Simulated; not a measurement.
# The series with 16 electrons, Ac⁷³⁺ to Ds⁹⁴⁺

One table from this session's results is given with a row withheld; the runs are named, their logs left out.

Program: a radial shooting solver on a logarithmic mesh, Libxc functionals. Level of theory: Dirac Kohn-Sham, PBE, spin-unpolarised, spherical densities, point nucleus; open shells are shared between the two j in proportion to 2j + 1. These are calculated values, not measurements, unless marked.

**The system**

```
electrons     : 16
ions          : Ac⁷³⁺, U⁷⁶⁺, Am⁷⁹⁺, Cf⁸²⁺, Md⁸⁵⁺, Rf⁸⁸⁺, Bh⁹¹⁺, Ds⁹⁴⁺
configuration : NIST ground configuration of each
```

The first run:

Input:

```text
Z 89
configuration [Ne] 3s2 3p4 4s0 3d0
relativity Dirac
functional pbe,pbe
spin unpolarised
j_filling average
nucleus point
c 137.035999084
```

Steps of the session up to this table: Ac⁷³⁺, [Ne] 3s2 3p4; U⁷⁶⁺, [Ne] 3s2 3p4; Am⁷⁹⁺, [Ne] 3s2 3p4; Cf⁸²⁺, [Ne] 3s2 3p4; Md⁸⁵⁺, [Ne] 3s2 3p4; Rf⁸⁸⁺, [Ne] 3s2 3p4; Bh⁹¹⁺, [Ne] 3s2 3p4; Ds⁹⁴⁺, [Ne] 3s2 3p4.

One table of the session follows, with a row left open; its other results are not shown here.

```
  ion  E (hartree)  ε(3p1/2) (eV)  ε(3p3/2) (eV)  ε(3d3/2, empty) (eV)  ε(3d5/2, empty) (eV)
Ac⁷³⁺  -19099.7118       -10116.4        -9226.9               -8923.8               -8726.1
 U⁷⁶⁺            ?              ?              ?                     ?                     ?
Am⁷⁹⁺  -22286.1113       -12007.1       -10767.4              -10437.6              -10171.9
Cf⁸²⁺  -24020.9600       -13043.7       -11586.2              -11242.7              -10936.9
Md⁸⁵⁺  -25860.8852       -14148.0       -12437.8              -12080.5              -11730.1
Rf⁸⁸⁺  -27815.9369       -15326.2       -13322.6              -12951.4              -12551.6
Bh⁹¹⁺  -29898.4510       -16586.3       -14241.1              -13855.8              -13401.2
Ds⁹⁴⁺  -32123.8579       -17937.6       -15193.7              -14794.1              -14279.2
```

Q: Estimate the row for U⁷⁶⁺ from the others.

As computed: E (hartree): -20648.0211; ε(3p1/2) (eV): -11032.8; ε(3p3/2) (eV): -9981.1; ε(3d3/2, empty) (eV): -9664.7; ε(3d5/2, empty) (eV): -9435.0. In the column «E (hartree)» it lies between Am⁷⁹⁺ (-22286.1113) and Ac⁷³⁺ (-19099.7118).

Time and hardware: 8 timed runs behind this needed 0.09 to 0.13 s of wall time each (median 0.11 s), on one thread (processor not recorded).
